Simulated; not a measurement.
# CHGeSi (doublet): correlated methods under varied settings

Aim: run CHGeSi (doublet) at one geometry under a spread of methods and options, and see what each costs and gives.

Computed with an electronic-structure code, Gaussian basis. Level: the settings change from run to run.

22 further runs of the same task are left out: 7 that didn't finish, 15 set aside as unsound or not needed. Runs told in other sessions of the task aren't counted.

## (1) What is computed

The geometry is a PBE0/def2-TZVP stationary point (not a proven minimum) of the parent state, kept for this charge and spin. No spin-orbit coupling is included. The filled d shell of Ge may be among the frozen orbitals whatever the setting's name suggests.

4 atoms, charge 0, spin multiplicity 2.

Atoms are counted from 1 here; the program's logs count them from 0.

Bond lengths: C1–Si2 1.737 Å, Si2–Ge3 2.247 Å, Si2–H4 1.700 Å, Ge3–H4 1.787 Å. Angles: C1–Si2–Ge3 161.9°, C1–Si2–H4 110.3°, Ge3–Si2–H4 51.6°, Si2–Ge3–H4 48.2°, Si2–H4–Ge3 80.2°.

## (2) HF (ROHF)/cc-pVDZ

Input file in.yaml:

```yaml
crystal:
  periodic: [false, false, false]
  atoms:
    - {symbol: C, position_ang: [0.000000, 0.201284, 2.951795]}
    - {symbol: Si, position_ang: [0.000000, -0.185302, 1.258644]}
    - {symbol: Ge, position_ang: [0.000000, 0.021187, -0.979275]}
    - {symbol: H, position_ang: [0.000000, 1.237918, 0.329124]}
basis:
  gaussian: {orbitals: cc-pVDZ}
magnetization: {spin_polarized: false, initial_magnetization: 1}
hamiltonian: {xc: hf}
output: {orbitals: {seedname: orbitals}}
```

Command:

```sh
dft run in.yaml --threads 1 --pin off --events-out ev --progress --plain --max-ram 2393MiB
```

The log of the run:

```text
Functional definition: HF
  name "HF"
  cite "Fock, Z. Phys. 61, 126 (1930) doi:10.1007/BF01340294"
  parent pbe
  exchange = exact_x
  correlation = 0
690 factors; integrals over basis functions are off by at most 1.3e-3 eV
mean field evaluation 1: about -65370.3882 eV, gradient 2.6e1 eV
mean field evaluation 2: about -65370.3937 eV, gradient 2.6e1 eV
mean field evaluation 4: about -65373.7146 eV, gradient 7.6e0 eV
mean field evaluation 8: about -65374.4637 eV, gradient 6.5e-1 eV
mean field evaluation 16: about -65324.5660 eV, gradient 6.9e1 eV
mean field evaluation 32: about -65374.1987 eV, gradient 1.2e0 eV
mean field evaluation 64: about -65372.8740 eV, gradient 4.9e0 eV
mean field evaluation 96: about -65368.7066 eV, gradient 7.3e0 eV
mean field evaluation 128: about -65373.9684 eV, gradient 1.9e-1 eV
mean field evaluation 160: about -65373.5844 eV, gradient 4.2e0 eV
mean field evaluation 192: about -65365.9722 eV, gradient 9.6e0 eV
mean field -65374.47459391 eV, -2402.4676289156 hartree, gradient 2.1e-5 eV, S^2 0.750000; 3 other end points of the search recorded, 0 dependent functions left out
reference -65374.47459391 eV, -2402.4676289156 hartree; 27, 26 occupied and 37, 38 virtual orbitals, 690 factors
Total energy: -65374.47459391 eV, -2402.4676289156 hartree
```

It took 4.1 s on 1 thread of Arm Neoverse V1, shared host.

## (3) BCCD on UHF/cc-pVDZ

in.yaml: that of step 2 with these lines changed.

```diff
@@ -8,5 +8,5 @@
 basis:
-  gaussian: {orbitals: cc-pVDZ}
-magnetization: {spin_polarized: false, initial_magnetization: 1}
-hamiltonian: {xc: hf}
-output: {orbitals: {seedname: orbitals}}
+  gaussian: {orbitals: cc-pVDZ, fitting: {mean_field: def2-universal-jkfit}}
+magnetization: {spin_polarized: true, initial_magnetization: 1}
+correlation: {method: bccd, electrons: outside_noble_gas, diis_vectors: 12}
+scf: {lower_state_search: off}
```

Same command.

The log of the run:

```text
Functional definition: HF
  name "HF"
  cite "Fock, Z. Phys. 61, 126 (1930) doi:10.1007/BF01340294"
  parent pbe
  exchange = exact_x
  correlation = 0
these checks for a lower state are left out or cut short: stability, starts, cluster_reference, orbital_swaps, neighbouring_geometries, increment
487 factors; integrals over basis functions are off by at most 3.7e-1 eV
mean field evaluation 1: about -65370.4353 eV, gradient 2.0e1 eV
mean field evaluation 2: about -65368.7906 eV, gradient 2.6e1 eV
mean field evaluation 4: about -65374.4766 eV, gradient 1.7e0 eV
mean field evaluation 8: about -65374.6136 eV, gradient 8.6e-1 eV
mean field -65375.15450274 eV, -2402.4926151046 hartree, gradient 5.3e-6 eV, S^2 1.547094; 0 other end points of the search recorded, 0 dependent functions left out
20 core orbitals not correlated: weight in the atoms' cores, before any rotation towards them, 1.000 or more for the frozen orbitals, at most 0.000 for the correlated occupied ones
reference -65375.15450274 eV, -2402.4926151046 hartree; 7, 6 occupied and 37, 38 virtual orbitals, 487 factors
second order -6.61743927 eV of doubles, -0.00000000 eV of singles
cycle   1  -7.41519779 eV  change   -8.0e-1 eV  update   1.2e-1
cycle   2  -7.77550732 eV  change   -3.6e-1 eV  update   5.2e-2
cycle   3  -7.89532664 eV  change   -1.2e-1 eV  update   4.6e-2
cycle   4  -7.90715916 eV  change   -1.2e-2 eV  update   3.2e-2
cycle   5  -7.93180774 eV  change   -2.5e-2 eV  update   2.5e-2
cycle   6  -7.93244045 eV  change   -6.3e-4 eV  update   1.8e-2
cycle   7  -7.92338174 eV  change    9.1e-3 eV  update   1.3e-2
cycle   8  -7.92096098 eV  change    2.4e-3 eV  update   8.0e-3
cycle   9  -7.90614151 eV  change    1.5e-2 eV  update   5.3e-3
cycle  10  -7.90533355 eV  change    8.1e-4 eV  update   2.7e-3
cycle  11  -7.89840651 eV  change    6.9e-3 eV  update   1.7e-3
cycle  12  -7.90064043 eV  change   -2.2e-3 eV  update   8.7e-4
cycle  13  -7.89912368 eV  change    1.5e-3 eV  update   6.1e-4
cycle  14  -7.89988089 eV  change   -7.6e-4 eV  update   3.6e-4
cycle  15  -7.89918885 eV  change    6.9e-4 eV  update   2.5e-4
cycle  16  -7.89958972 eV  change   -4.0e-4 eV  update   1.7e-4
cycle  17  -7.89914319 eV  change    4.5e-4 eV  update   1.3e-4
cycle  18  -7.89932579 eV  change   -1.8e-4 eV  update   9.6e-5
cycle  19  -7.89925362 eV  change    7.2e-5 eV  update   6.6e-5
cycle  20  -7.89914724 eV  change    1.1e-4 eV  update   4.2e-5
cycle  21  -7.89919010 eV  change   -4.3e-5 eV  update   2.1e-5
cycle  22  -7.89921677 eV  change   -2.7e-5 eV  update   1.2e-5
cycle  23  -7.89921989 eV  change   -3.1e-6 eV  update   6.5e-6
Total energy: -65383.05372263 eV, -2402.7829060813 hartree
Checks for a lower state left out: stability, starts, cluster_reference, orbital_swaps, neighbouring_geometries, increment
```

It took 2.4 s on 1 thread of Arm Neoverse V1, shared host.

From the report: ⟨S²⟩ of the determinant 1.547 (pure doublet: 0.75); correlation -7.8992 eV; largest double amplitude 0.12. 

## (4) MP2 on ROHF/cc-pVDZ

Input file in.yaml:

```yaml
crystal:
  periodic: [false, false, false]
  atoms:
    - {symbol: C, position_ang: [0.000000, 0.201284, 2.951795]}
    - {symbol: Si, position_ang: [0.000000, -0.185302, 1.258644]}
    - {symbol: Ge, position_ang: [0.000000, 0.021187, -0.979275]}
    - {symbol: H, position_ang: [0.000000, 1.237918, 0.329124]}
basis:
  gaussian: {orbitals: cc-pVDZ}
magnetization: {spin_polarized: false, initial_magnetization: 1}
hamiltonian: {pseudopotentials: {relativity: none}}
correlation: {method: mp2, electrons: outside_noble_gas}
scf: {lower_state_search: off}
```

Launched as before.

The log of the run:

```text
Functional definition: HF
  name "HF"
  cite "Fock, Z. Phys. 61, 126 (1930) doi:10.1007/BF01340294"
  parent pbe
  exchange = exact_x
  correlation = 0
these checks for a lower state are left out or cut short: stability, starts, cluster_reference, orbital_swaps, neighbouring_geometries, increment
690 factors; integrals over basis functions are off by at most 1.3e-3 eV
mean field evaluation 1: about -65370.3882 eV, gradient 2.6e1 eV
mean field evaluation 2: about -65370.3937 eV, gradient 2.6e1 eV
mean field evaluation 4: about -65373.7146 eV, gradient 7.6e0 eV
mean field evaluation 8: about -65374.4637 eV, gradient 6.5e-1 eV
mean field evaluation 16: about -65374.4746 eV, gradient 3.0e-6 eV
mean field -65374.47459391 eV, -2402.4676289156 hartree, gradient 3.0e-6 eV, S^2 0.750000; 0 other end points of the search recorded, 0 dependent functions left out
20 core orbitals not correlated: weight in the atoms' cores, before any rotation towards them, 1.000 or more for the frozen orbitals, at most 0.000 for the correlated occupied ones
reference -65374.47459391 eV, -2402.4676289156 hartree; 7, 6 occupied and 37, 38 virtual orbitals, 690 factors
second order -7.37232322 eV of doubles, -0.05988157 eV of singles
Total energy: -65381.90679869 eV, -2402.7407574037 hartree
Checks for a lower state left out: stability, starts, cluster_reference, orbital_swaps, neighbouring_geometries, increment
```

It took 0.96 s on 1 thread of Arm Neoverse V1, shared host.

## (5) BCCD(T) on ROHF/cc-pVDZ

in.yaml: that of step 4 with these lines changed.

```diff
@@ -10,4 +10,4 @@
 magnetization: {spin_polarized: false, initial_magnetization: 1}
-hamiltonian: {pseudopotentials: {relativity: none}}
-correlation: {method: mp2, electrons: outside_noble_gas}
-scf: {lower_state_search: off}
+correlation: {method: bccd_t, electrons: outside_noble_gas}
+scf: {omitted_lower_state_checks: [cluster_reference]}
+output: {forces: true}
```

Same command.

The log of the run:

```text
Functional definition: HF
  name "HF"
  cite "Fock, Z. Phys. 61, 126 (1930) doi:10.1007/BF01340294"
  parent pbe
  exchange = exact_x
  correlation = 0
these checks for a lower state are left out or cut short: cluster_reference
690 factors; integrals over basis functions are off by at most 1.3e-3 eV
mean field evaluation 1: about -65370.3882 eV, gradient 2.6e1 eV
mean field evaluation 2: about -65370.3937 eV, gradient 2.6e1 eV
mean field evaluation 4: about -65373.7146 eV, gradient 7.6e0 eV
mean field evaluation 8: about -65374.4637 eV, gradient 6.5e-1 eV
mean field evaluation 16: about -65367.7888 eV, gradient 2.4e1 eV
mean field evaluation 32: about -65372.0150 eV, gradient 4.3e-3 eV
mean field evaluation 64: about -65374.0437 eV, gradient 1.5e0 eV
mean field evaluation 96: about -65374.4659 eV, gradient 5.9e-1 eV
mean field evaluation 128: about -65372.4403 eV, gradient 5.5e0 eV
mean field -65374.47459391 eV, -2402.4676289156 hartree, gradient 3.0e-6 eV, S^2 0.750000; 17 other end points of the search recorded, 0 dependent functions left out
20 core orbitals not correlated: weight in the atoms' cores, before any rotation towards them, 1.000 or more for the frozen orbitals, at most 0.000 for the correlated occupied ones
reference -65374.47459391 eV, -2402.4676289156 hartree; 7, 6 occupied and 37, 38 virtual orbitals, 690 factors
second order -7.37232322 eV of doubles, -0.05988157 eV of singles
cycle   1  -8.03109451 eV  change   -6.0e-1 eV  update   1.5e-1
cycle   2  -8.44790782 eV  change   -4.2e-1 eV  update   5.7e-2
cycle   3  -8.58110472 eV  change   -1.3e-1 eV  update   4.6e-2
cycle   4  -8.57208820 eV  change    9.0e-3 eV  update   2.5e-2
cycle   5  -8.55204156 eV  change    2.0e-2 eV  update   2.0e-2
cycle   6  -8.55089457 eV  change    1.1e-3 eV  update   1.3e-2
cycle   7  -8.55353472 eV  change   -2.6e-3 eV  update   1.1e-2
cycle   8  -8.56484971 eV  change   -1.1e-2 eV  update   8.6e-3
cycle   9  -8.57304904 eV  change   -8.2e-3 eV  update   6.8e-3
cycle  10  -8.58307062 eV  change   -1.0e-2 eV  update   5.4e-3
cycle  11  -8.57434285 eV  change    8.7e-3 eV  update   3.8e-3
cycle  12  -8.58180749 eV  change   -7.5e-3 eV  update   2.1e-3
cycle  13  -8.57702480 eV  change    4.8e-3 eV  update   1.0e-3
cycle  14  -8.58154140 eV  change   -4.5e-3 eV  update   7.3e-4
cycle  15  -8.58089647 eV  change    6.4e-4 eV  update   3.0e-4
cycle  16  -8.58067785 eV  change    2.2e-4 eV  update   1.5e-4
cycle  17  -8.58086798 eV  change   -1.9e-4 eV  update   8.6e-5
cycle  18  -8.58092503 eV  change   -5.7e-5 eV  update   4.7e-5
cycle  19  -8.58097176 eV  change   -4.7e-5 eV  update   2.5e-5
cycle  20  -8.58096349 eV  change    8.3e-6 eV  update   1.6e-5
cycle  21  -8.58096499 eV  change   -1.5e-6 eV  update   1.3e-5
cycle  22  -8.58096325 eV  change    1.7e-6 eV  update   1.1e-5
cycle  23  -8.58096483 eV  change   -1.6e-6 eV  update   8.6e-6
cycle  24  -8.58096505 eV  change   -2.2e-7 eV  update   4.3e-6
cycle  25  -8.58096622 eV  change   -1.2e-6 eV  update   2.5e-6
cycle  26  -8.58096596 eV  change    2.6e-7 eV  update   1.5e-6
cycle  27  -8.58096613 eV  change   -1.7e-7 eV  update   8.8e-7
cycle  28  -8.58096605 eV  change    7.3e-8 eV  update   4.6e-7
cycle  29  -8.58096591 eV  change    1.5e-7 eV  update   2.7e-7
perturbative correction -0.62020406 eV, -0.0227920788 hartree
the calculation of the forces begins
Total energy: -65383.67576387 eV, -2402.8057656751 hartree
Atom 0 at     0.000000     0.201284     2.951795 Å, force    -0.000000     0.558649     2.436332 eV/Å
Atom 1 at     0.000000    -0.185302     1.258644 Å, force     0.000000    -0.932952    -1.495600 eV/Å
Atom 2 at     0.000000     0.021187    -0.979275 Å, force     0.000000     0.181969    -0.622063 eV/Å
Atom 3 at     0.000000     1.237918     0.329124 Å, force    -0.000000     0.192334    -0.318669 eV/Å
Dipole moment:     0.000000    -0.134083    -0.773564 e Å
Checks for a lower state left out: cluster_reference
```

It took 23 s on 1 thread of Arm Neoverse V1, shared host; peak memory 0.29 GiB.

From the report: correlation -9.2012 eV; largest double amplitude 0.12.

## (6) HF (ROHF)/STO-3G

in.yaml: that of step 5 with these lines changed.

```diff
@@ -8,6 +8,7 @@
 basis:
-  gaussian: {orbitals: cc-pVDZ}
+  gaussian: {orbitals: STO-3G}
 magnetization: {spin_polarized: false, initial_magnetization: 1}
-correlation: {method: bccd_t, electrons: outside_noble_gas}
-scf: {omitted_lower_state_checks: [cluster_reference]}
-output: {forces: true}
+hamiltonian: {xc: hf}
+accuracy: high
+scf: {lower_state_search: off}
+output: {orbitals: {seedname: orbitals}}
```

The command is unchanged.

The log of the run:

```text
Functional definition: HF
  name "HF"
  cite "Fock, Z. Phys. 61, 126 (1930) doi:10.1007/BF01340294"
  parent pbe
  exchange = exact_x
  correlation = 0
these checks for a lower state are left out or cut short: stability, starts, cluster_reference, orbital_swaps, neighbouring_geometries, increment
507 factors; integrals over basis functions are off by at most 1.2e-8 eV
mean field evaluation 1: about -64623.1068 eV, gradient 2.4e1 eV
mean field evaluation 2: about -64623.1377 eV, gradient 2.4e1 eV
mean field evaluation 4: about -64625.3625 eV, gradient 1.2e1 eV
mean field evaluation 8: about -64626.6371 eV, gradient 1.0e0 eV
mean field evaluation 16: about -64626.6524 eV, gradient 8.7e-9 eV
mean field -64626.65241704 eV, -2374.9856708077 hartree, gradient 2.4e-8 eV, S^2 0.750000; 0 other end points of the search recorded, 0 dependent functions left out
reference -64626.65241704 eV, -2374.9856708077 hartree; 27, 26 occupied and 6, 7 virtual orbitals, 507 factors
Total energy: -64626.65241704 eV, -2374.9856708077 hartree
Checks for a lower state left out: stability, starts, cluster_reference, orbital_swaps, neighbouring_geometries, increment
```

Wall time 0.33 s (1 thread of Arm Neoverse V1, shared host).

## (7) MP2 on ROHF/cc-pVDZ

in.yaml: that of step 6 with these lines changed.

```diff
@@ -8,7 +8,4 @@
 basis:
-  gaussian: {orbitals: STO-3G}
+  gaussian: {orbitals: cc-pVDZ}
 magnetization: {spin_polarized: false, initial_magnetization: 1}
-hamiltonian: {xc: hf}
-accuracy: high
-scf: {lower_state_search: off}
-output: {orbitals: {seedname: orbitals}}
+correlation: {method: mp2, electrons: outside_noble_gas}
```

The command is unchanged.

The log of the run:

```text
Functional definition: HF
  name "HF"
  cite "Fock, Z. Phys. 61, 126 (1930) doi:10.1007/BF01340294"
  parent pbe
  exchange = exact_x
  correlation = 0
690 factors; integrals over basis functions are off by at most 1.3e-3 eV
mean field evaluation 1: about -65370.3882 eV, gradient 2.6e1 eV
mean field evaluation 2: about -65370.3937 eV, gradient 2.6e1 eV
mean field evaluation 4: about -65373.7146 eV, gradient 7.6e0 eV
mean field evaluation 8: about -65374.4637 eV, gradient 6.5e-1 eV
mean field evaluation 16: about -65367.7888 eV, gradient 2.4e1 eV
mean field evaluation 32: about -65372.0150 eV, gradient 4.3e-3 eV
mean field evaluation 64: about -65374.0437 eV, gradient 1.5e0 eV
mean field evaluation 96: about -65374.4659 eV, gradient 5.9e-1 eV
mean field evaluation 128: about -65372.4403 eV, gradient 5.5e0 eV
mean field -65374.47459391 eV, -2402.4676289156 hartree, gradient 3.0e-6 eV, S^2 0.750000; 17 other end points of the search recorded, 0 dependent functions left out
mean field evaluation 160: about -65374.5511 eV, gradient 3.7e-1 eV
unrestricted determinant -65375.15695990 eV, -2402.4927054035 hartree, S^2 1.5471
20 core orbitals not correlated: weight in the atoms' cores, before any rotation towards them, 1.000 or more for the frozen orbitals, at most 0.000 for the correlated occupied ones
reference -65374.47459391 eV, -2402.4676289156 hartree; 7, 6 occupied and 37, 38 virtual orbitals, 690 factors
second order -7.37232322 eV of doubles, -0.05988157 eV of singles
Total energy: -65381.90679869 eV, -2402.7407574037 hartree
```

Wall time 11 s (1 thread of Arm Neoverse V1, shared host).

## (8) CISD/def2-mTZVP

in.yaml: that of step 7 with these lines changed.

```diff
@@ -8,4 +8,5 @@
 basis:
-  gaussian: {orbitals: cc-pVDZ}
+  gaussian: {orbitals: def2-mTZVP}
 magnetization: {spin_polarized: false, initial_magnetization: 1}
-correlation: {method: mp2, electrons: outside_noble_gas}
+correlation: {active_space: {ras: {orbitals: [6, 1, 53], electrons: 13, max_holes: 2, max_particles: 2}, fixed_orbitals: true}}
+scf: {lower_state_search: off}
```

Launched as before.

The log of the run:

```text
Functional definition: HF
  name "HF"
  cite "Fock, Z. Phys. 61, 126 (1930) doi:10.1007/BF01340294"
  parent pbe
  exchange = exact_x
  correlation = 0
these checks for a lower state are left out or cut short: stability, starts, cluster_reference, orbital_swaps, neighbouring_geometries, increment
729 factors; integrals over basis functions are off by at most 1.3e-3 eV
mean field evaluation 1: about -65369.7939 eV, gradient 3.1e1 eV
mean field evaluation 2: about -65369.8210 eV, gradient 3.1e1 eV
mean field evaluation 4: about -65374.4723 eV, gradient 8.0e0 eV
mean field evaluation 8: about -65375.2617 eV, gradient 1.1e0 eV
mean field evaluation 16: about -65375.3122 eV, gradient 2.5e-6 eV
mean field -65375.31215413 eV, -2402.4984086863 hartree, gradient 2.3e-6 eV, S^2 0.750000; 0 other end points of the search recorded, 0 dependent functions left out
reference -65375.31215413 eV, -2402.4984086863 hartree; 27, 26 occupied and 53, 54 virtual orbitals, 729 factors
state -65382.56079093 eV, -2402.7647911753 hartree
Total energy: -65382.56079093 eV, -2402.7647911753 hartree
Checks for a lower state left out: stability, starts, cluster_reference, orbital_swaps, neighbouring_geometries, increment
```

Run time: 15 s. Hardware: 1 thread of Arm Neoverse V1, shared host.

From the report: 140,305 determinants.

## (9) MP2 on UHF/cc-pVDZ

Input file in.yaml:

```yaml
crystal:
  periodic: [false, false, false]
  atoms:
    - {symbol: C, position_ang: [0.000000, 0.201284, 2.951795]}
    - {symbol: Si, position_ang: [0.000000, -0.185302, 1.258644]}
    - {symbol: Ge, position_ang: [0.000000, 0.021187, -0.979275]}
    - {symbol: H, position_ang: [0.000000, 1.237918, 0.329124]}
basis:
  gaussian: {orbitals: cc-pVDZ}
magnetization: {spin_polarized: true, initial_magnetization: 1}
correlation: {method: mp2, electrons: outside_noble_gas}
accuracy: high
```

Same command.

The log of the run:

```text
Functional definition: HF
  name "HF"
  cite "Fock, Z. Phys. 61, 126 (1930) doi:10.1007/BF01340294"
  parent pbe
  exchange = exact_x
  correlation = 0
1343 factors; integrals over basis functions are off by at most 4.5e-9 eV
mean field evaluation 1: about -65370.4207 eV, gradient 2.0e1 eV
mean field evaluation 2: about -65370.4355 eV, gradient 2.0e1 eV
mean field evaluation 4: about -65374.1374 eV, gradient 3.4e0 eV
mean field evaluation 8: about -65374.7228 eV, gradient 1.1e0 eV
mean field evaluation 16: about -65375.1571 eV, gradient 6.6e-3 eV
mean field evaluation 32: about -65375.1267 eV, gradient 2.6e-1 eV
mean field evaluation 64: about -65374.3339 eV, gradient 2.4e0 eV
mean field evaluation 96: about -65374.7157 eV, gradient 2.3e0 eV
mean field evaluation 128: about -65375.0129 eV, gradient 5.2e-2 eV
mean field evaluation 160: about -65375.1570 eV, gradient 1.1e-2 eV
mean field evaluation 192: about -65374.9382 eV, gradient 1.6e0 eV
mean field evaluation 224: about -65374.7928 eV, gradient 1.4e0 eV
mean field evaluation 256: about -65372.1145 eV, gradient 2.3e0 eV
mean field evaluation 288: about -65374.6462 eV, gradient 1.0e0 eV
mean field evaluation 320: about -65374.5604 eV, gradient 2.1e-5 eV
mean field evaluation 352: about -65374.8569 eV, gradient 1.9e-1 eV
mean field -65375.15706568 eV, -2402.4927092906 hartree, gradient 2.4e-8 eV, S^2 1.547146; 23 other end points of the search recorded, 0 dependent functions left out
20 core orbitals not correlated: weight in the atoms' cores, before any rotation towards them, 1.000 or more for the frozen orbitals, at most 0.000 for the correlated occupied ones
reference -65375.15706568 eV, -2402.4927092906 hartree; 7, 6 occupied and 37, 38 virtual orbitals, 1343 factors
second order -6.61971557 eV of doubles, -0.00000000 eV of singles
Total energy: -65381.77678125 eV, -2402.7359793508 hartree
```

It took 28 s on 1 thread of Arm Neoverse V1, shared host.

From the report: ⟨S²⟩ of the determinant 1.547 (pure doublet: 0.75). The determinant of MP2 (⟨S²⟩ 1.55) is far from a pure spin state, so its energy mixes those of several spin states; that is harmless only where they are near-degenerate.

(Continued in part 2 of 2.)
